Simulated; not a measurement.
# CW (triplet): geometry and frequencies at several levels, part 1 of 2

The task, for CW (triplet): geometry and frequencies at several levels. Spin multiplicity 3.

Method: the levels named in each step.

**The experiment to reproduce.**

Laser-induced fluorescence was measured on WC in a rotationally cold pulsed supersonic beam, made by ablating tungsten into argon containing a little methane [1]. For $^{184}\mathrm{W}^{12}\mathrm{C}$, the $R(1)$ line from $X\,^3\Delta_1$, $v=0$ to $[20.6]\,\Omega=2$, $v'=4$ lies at $618093845 \pm 20$ MHz, the uncertainty being systematic [1]. This is a single rovibronic line, not a band maximum or a purely electronic excitation energy. In $^{183}\mathrm{W}^{12}\mathrm{C}$, the $^{183}\mathrm{W}$ magnetic hyperfine constant $h$ is $-1171 \pm 4$ MHz in the ground state and $1258 \pm 6$ MHz in the excited level, with $1\sigma$ fitting errors [1]. An earlier experiment, quoted in the same paper, gave $-1363 \pm 17$ MHz for the ground state [1]; the two results differ by far more than their fitting errors.

Further constants of $X\,^3\Delta_1$ are quoted from earlier experiments. The rotational constant is $B = 0.509$ cm$^{-1}$ and the dipole moment is 1.53 a.u. [1]. The parallel molecular $g$ factor, $G_\parallel = 0.022$ [1], is a diagonal electronic matrix element and should not be read as an electron-spin $g$ value. The $^3\Delta_2$ state lies 1194 cm$^{-1}$ above $^3\Delta_1$ [1].

Sources

[1] "Optical Spectroscopy of Tungsten Carbide for Uncertainty Analysis in Electron Electric Dipole Moment Search" (2012, arXiv:1212.5744)

Compared below:

Liu, Meijer, Perez-Rios, Phys. Chem. Chem. Phys. 22 (2020) 24191 reports, for the gas of CW: dipole moment 3.9 D.

How close the calculation comes is told below.

## Step 1: Starting point

Bond lengths: C1–W2 1.895 Å.

Coordinates:

```xyz
2

C     0.0000    0.0000    0.0000
W     0.0000    0.0000    1.8947
```

## Step 2: A rough first relaxation, PBE-D4/def2-SVP

This run stands in another session on the same molecule. It ended at:

```xyz
2

C     0.0000    0.0000    0.0865
W     0.0000    0.0000    1.8083
```

## Step 3: Relaxation, PBE0-D4/def2-TZVPP

This run stands in another session on the same molecule. It ended at:

```xyz
2

C     0.0000    0.0000    0.0994
W     0.0000    0.0000    1.7954
```

## Step 4: Frequencies, PBE0-D4/def2-TZVPP

Contents of input.yaml:

```yaml
crystal:
  periodic: [false, false, false]
  atoms:
    - { symbol: C, position_ang: [0.0, 0.0, 0.09936079] }
    - { symbol: W, position_ang: [0.0, 0.0, 1.79535921] }
magnetization:
  spin_polarized: true
  initial_magnetization: 2
basis:
  gaussian: { orbitals: def2-TZVPP }
hamiltonian:
  xc: pbe0
  dispersion: d4
phonons: {}
```

Launch:

```sh
$ dft run input.yaml --threads 2 --pin off --max-ram 5120MiB --backend cpu --events-out ev --progress --plain --runs-dir out
```

The program printed, shortened:

```text
Warning: RAYON_NUM_THREADS=2 ignored (pool sized by the plan → 2); use --threads N
[...]
Functional definition: PBE0
[...]
580 factors; their error is unknown
[...]
mean field -2854.87954649 eV, -104.9148882267 hartree, gradient 3.2e-6 eV, S^2 2.051792; 3 other end points of the search recorded, 0 dependent functions left out
[...]
reference -2854.87957215 eV, -104.9148891695 hartree; 11, 9 occupied and 76, 78 virtual orbitals, 580 factors
[...]
580 factors; their error is unknown
mean field -2854.87954649 eV, -104.9148882268 hartree, gradient 1.1e-6 eV, S^2 2.051793; 0 other end points of the search recorded, 0 dependent functions left out
[...]
reference -2854.87957215 eV, -104.9148891697 hartree; 11, 9 occupied and 76, 78 virtual orbitals, 580 factors
[...]
580 factors; their error is unknown
mean field -2854.87954649 eV, -104.9148882268 hartree, gradient 1.1e-6 eV, S^2 2.051793; 0 other end points of the search recorded, 0 dependent functions left out
[...]
reference -2854.87957215 eV, -104.9148891697 hartree; 11, 9 occupied and 76, 78 virtual orbitals, 580 factors
[...]
580 factors; their error is unknown
[...]
mean field -2854.87954649 eV, -104.9148882268 hartree, gradient 1.1e-6 eV, S^2 2.051793; 0 other end points of the search recorded, 0 dependent functions left out
[...]
reference -2854.87957215 eV, -104.9148891697 hartree; 11, 9 occupied and 76, 78 virtual orbitals, 580 factors
[...]
580 factors; their error is unknown
[...]
reference -2854.87957215 eV, -104.9148891697 hartree; 11, 9 occupied and 76, 78 virtual orbitals, 580 factors
[...]
580 factors; their error is unknown
mean field -2854.87954649 eV, -104.9148882268 hartree, gradient 1.1e-6 eV, S^2 2.051793; 0 other end points of the search recorded, 0 dependent functions left out
[...]
reference -2854.87957215 eV, -104.9148891697 hartree; 11, 9 occupied and 76, 78 virtual orbitals, 580 factors
[...]
580 factors; their error is unknown
mean field -2854.87954649 eV, -104.9148882268 hartree, gradient 1.1e-6 eV, S^2 2.051793; 0 other end points of the search recorded, 0 dependent functions left out
[...]
reference -2854.87957215 eV, -104.9148891697 hartree; 11, 9 occupied and 76, 78 virtual orbitals, 580 factors
[...]
580 factors; their error is unknown
[...]
mean field -2854.87941479 eV, -104.9148833867 hartree, gradient 2.2e-6 eV, S^2 2.052881; 0 other end points of the search recorded, 0 dependent functions left out
[...]
reference -2854.87944047 eV, -104.9148843303 hartree; 11, 9 occupied and 76, 78 virtual orbitals, 580 factors
[...]
580 factors; their error is unknown
mean field -2854.87940308 eV, -104.9148829564 hartree, gradient 1.6e-6 eV, S^2 2.050726; 0 other end points of the search recorded, 0 dependent functions left out
[...]
reference -2854.87942871 eV, -104.9148838985 hartree; 11, 9 occupied and 76, 78 virtual orbitals, 580 factors
Total energy: -2854.91030986 eV, -104.9160187598 hartree
Atom 0 at     0.000000     0.000000     0.099361 Å, force    -0.000000     0.000000     0.000962 eV/Å
Atom 1 at     0.000000     0.000000     1.795359 Å, force     0.000000    -0.000000    -0.000962 eV/Å
Dipole moment:     0.000000     0.000000     0.874868 e Å
Vibrations: 1030.35 cm⁻¹, zero-point energy 0.063873 eV
```

It took 18 s on 2 threads of Intel Xeon Platinum 8259CL at 2.50GHz (Skylake/Cascade Lake), shared host; peak memory 0.18 GiB.

Harmonic frequencies (cm⁻¹; negative: imaginary): 1030.

## Step 5: Relaxation, PBE-D4/def2-TZVPP

input.yaml: that of step 4 with these lines changed.

```diff
@@ -11,4 +11,6 @@
 hamiltonian:
-  xc: pbe0
+  xc: pbe
   dispersion: d4
-phonons: {}
+relax:
+  f_tol: 0.002
+  max_steps: 150
```

Launch:

```sh
$ dft run input.yaml --threads 2 --pin off --max-ram 5120MiB --backend cpu --events-out ev --progress --plain --runs-dir out
```

The program printed, shortened:

```text
Warning: RAYON_NUM_THREADS=2 ignored (pool sized by the plan → 2); use --threads N
[...]
Functional definition: PBE
[...]
515 factors; their error is unknown
[...]
mean field -2856.44801060 eV, -104.9725282194 hartree, gradient 5.9e-6 eV, S^2 2.028875; 1 other end points of the search recorded, 0 dependent functions left out
[...]
reference -2856.44804430 eV, -104.9725294579 hartree; 11, 9 occupied and 76, 78 virtual orbitals, 515 factors
relax step   1: F+E_penalty+E_count = -2856.48486855 eV  Δ(F+E_penalty+E_count) = +0.000e0 eV  max|allowed force component| = 8.256e-1 eV/Å  Δτ_max = 0.0000 Å  (703 SCF iters, accepted)
[...]
relax step   3: F+E_penalty+E_count = -2856.49253770 eV  Δ(F+E_penalty+E_count) = -6.942e-4 eV  max|allowed force component| = 7.601e-3 eV/Å  Δτ_max = 0.0028 Å  (48 SCF iters, accepted)
[...]
relax step   4: F+E_penalty+E_count = -2856.49253840 eV  Δ(F+E_penalty+E_count) = -6.994e-7 eV  max|allowed force component| = 1.899e-4 eV/Å  Δτ_max = 0.0001 Å  (44 SCF iters, accepted)
515 factors; their error is unknown
[...]
mean field -2856.45575026 eV, -104.9728126467 hartree, gradient 9.1e-6 eV, S^2 2.032188; 4 other end points of the search recorded, 0 dependent functions left out
[...]
reference -2856.45578423 eV, -104.9728138953 hartree; 11, 9 occupied and 76, 78 virtual orbitals, 515 factors
Total energy: -2856.49257237 eV, -104.9741658344 hartree
Atom 0 at     0.000000    -0.000000     0.089895 Å, force     0.000000     0.000000     0.000193 eV/Å
Atom 1 at    -0.000000     0.000000     1.804825 Å, force    -0.000000    -0.000000    -0.000193 eV/Å
Dipole moment:    -0.000000     0.000000     0.838548 e Å
```

It took 35 s on 2 threads of Intel Xeon Platinum 8259CL at 2.50GHz (Skylake/Cascade Lake), shared host; peak memory 0.2 GiB.

Relaxation path:

```
step  E - E(step 1) (eV)  largest force component (eV/Å)
   1              0.0000                          0.8256
   2             -0.0070                          0.2422
   3             -0.0077                          0.0076
   4             -0.0077                          0.0002
```

Step 1 is the start.

Before: Bond lengths: C1–W2 1.696 Å.

After: Bond lengths: C1–W2 1.715 Å.

## Step 6: Frequencies, PBE-D4/def2-TZVPP

Contents of input.yaml:

```yaml
crystal:
  periodic: [false, false, false]
  atoms:
    - { symbol: C, position_ang: [0.0, 0.0, 0.08989492] }
    - { symbol: W, position_ang: [0.0, 0.0, 1.80482508] }
magnetization:
  spin_polarized: true
  initial_magnetization: 2
basis:
  gaussian: { orbitals: def2-TZVPP }
hamiltonian:
  xc: pbe
  dispersion: d4
phonons: {}
```

Launch:

```sh
$ dft run input.yaml --threads 2 --pin off --max-ram 5120MiB --backend cpu --events-out ev --progress --plain --runs-dir out
```

The program printed, shortened:

```text
Warning: RAYON_NUM_THREADS=2 ignored (pool sized by the plan → 2); use --threads N
[...]
[... 1 set-up line as earlier in the session ...]
[...]
515 factors; their error is unknown
[...]
mean field -2856.45575026 eV, -104.9728126467 hartree, gradient 4.1e-6 eV, S^2 2.032188; 3 other end points of the search recorded, 0 dependent functions left out
[...]
reference -2856.45578423 eV, -104.9728138953 hartree; 11, 9 occupied and 76, 78 virtual orbitals, 515 factors
[...]
515 factors; their error is unknown
mean field -2856.45575026 eV, -104.9728126470 hartree, gradient 2.6e-6 eV, S^2 2.032188; 0 other end points of the search recorded, 0 dependent functions left out
[...]
reference -2856.45578424 eV, -104.9728138955 hartree; 11, 9 occupied and 76, 78 virtual orbitals, 515 factors
[...]
515 factors; their error is unknown
[...]
reference -2856.45578424 eV, -104.9728138955 hartree; 11, 9 occupied and 76, 78 virtual orbitals, 515 factors
[...]
515 factors; their error is unknown
mean field -2856.45563060 eV, -104.9728082494 hartree, gradient 2.2e-6 eV, S^2 2.032646; 0 other end points of the search recorded, 0 dependent functions left out
[...]
reference -2856.45566461 eV, -104.9728094993 hartree; 11, 9 occupied and 76, 78 virtual orbitals, 515 factors
[...]
515 factors; their error is unknown
mean field -2856.45561208 eV, -104.9728075689 hartree, gradient 6.9e-7 eV, S^2 2.031734; 0 other end points of the search recorded, 0 dependent functions left out
[...]
reference -2856.45564602 eV, -104.9728088160 hartree; 11, 9 occupied and 76, 78 virtual orbitals, 515 factors
Total energy: -2856.49257237 eV, -104.9741658344 hartree
Atom 0 at     0.000000     0.000000     0.089895 Å, force     0.000000     0.000000     0.000192 eV/Å
Atom 1 at     0.000000     0.000000     1.804825 Å, force    -0.000000    -0.000000    -0.000192 eV/Å
Dipole moment:     0.000000     0.000000     0.838548 e Å
Vibrations: 997.44 cm⁻¹, zero-point energy 0.061834 eV
```

Run time: 29 s. Hardware: 2 threads of Intel Xeon Platinum 8259CL at 2.50GHz (Skylake/Cascade Lake), shared host; peak memory 0.2 GiB.

Harmonic frequencies (cm⁻¹; negative: imaginary): 997.

## Step 7: Relaxation, r2SCAN-D4/def2-TZVPP

Contents of input.yaml:

```yaml
crystal:
  periodic: [false, false, false]
  atoms:
    - { symbol: C, position_ang: [0.0, 0.0, 0.09936079] }
    - { symbol: W, position_ang: [0.0, 0.0, 1.79535921] }
magnetization:
  spin_polarized: true
  initial_magnetization: 2
basis:
  gaussian: { orbitals: def2-TZVPP }
hamiltonian:
  xc: r2scan
  dispersion: d4
relax:
  f_tol: 0.002
  max_steps: 150
```

Launch:

```sh
$ dft run input.yaml --threads 2 --pin off --max-ram 5120MiB --backend cpu --events-out ev --progress --plain --runs-dir out
```

The program printed, shortened:

```text
Warning: RAYON_NUM_THREADS=2 ignored (pool sized by the plan → 2); use --threads N
[...]
Functional definition: r2SCAN
[...]
515 factors; their error is unknown
[...]
mean field -2856.92897101 eV, -104.9902031886 hartree, gradient 2.1e-6 eV, S^2 2.065544; 11 other end points of the search recorded, 0 dependent functions left out
[...]
reference -2856.92898488 eV, -104.9902036982 hartree; 11, 9 occupied and 76, 78 virtual orbitals, 515 factors
relax step   1: F+E_penalty+E_count = -2856.93553833 eV  Δ(F+E_penalty+E_count) = +0.000e0 eV  max|allowed force component| = 7.958e-1 eV/Å  Δτ_max = 0.0000 Å  (407 SCF iters, accepted)
[...]
relax step   3: F+E_penalty+E_count = -2856.94260042 eV  Δ(F+E_penalty+E_count) = -6.071e-4 eV  max|allowed force component| = 5.271e-3 eV/Å  Δτ_max = 0.0026 Å  (124 SCF iters, accepted)
[...]
relax step   4: F+E_penalty+E_count = -2856.94260074 eV  Δ(F+E_penalty+E_count) = -3.291e-7 eV  max|allowed force component| = 2.427e-5 eV/Å  Δτ_max = 0.0001 Å  (94 SCF iters, accepted)
515 factors; their error is unknown
[...]
mean field -2856.93604455 eV, -104.9904631362 hartree, gradient 1.1e-5 eV, S^2 2.072598; 12 other end points of the search recorded, 0 dependent functions left out
[...]
reference -2856.93605839 eV, -104.9904636451 hartree; 11, 9 occupied and 76, 78 virtual orbitals, 515 factors
Total energy: -2856.94261459 eV, -104.9907045810 hartree
Atom 0 at    -0.000000     0.000000     0.090349 Å, force     0.000000     0.000000    -0.000024 eV/Å
Atom 1 at     0.000000    -0.000000     1.804371 Å, force    -0.000000    -0.000000     0.000024 eV/Å
Dipole moment:    -0.000000    -0.000000     0.843467 e Å
```

Wall time 57 s (2 threads of Intel Xeon Platinum 8259CL at 2.50GHz (Skylake/Cascade Lake), shared host); peak memory 0.25 GiB.

Step by step:

| step | energy from step 1 (eV) | largest force component (eV/Å) |
| --- | --- | --- |
| 1 | 0.0000 | 0.7958 |
| 2 | -0.0065 | 0.2284 |
| 3 | -0.0071 | 0.0053 |
| 4 | -0.0071 | 0.0000 |

Step 1 is the start.

Before: Bond lengths: C1–W2 1.696 Å.

After: Bond lengths: C1–W2 1.714 Å.

(Continued in part 2 of 2.)
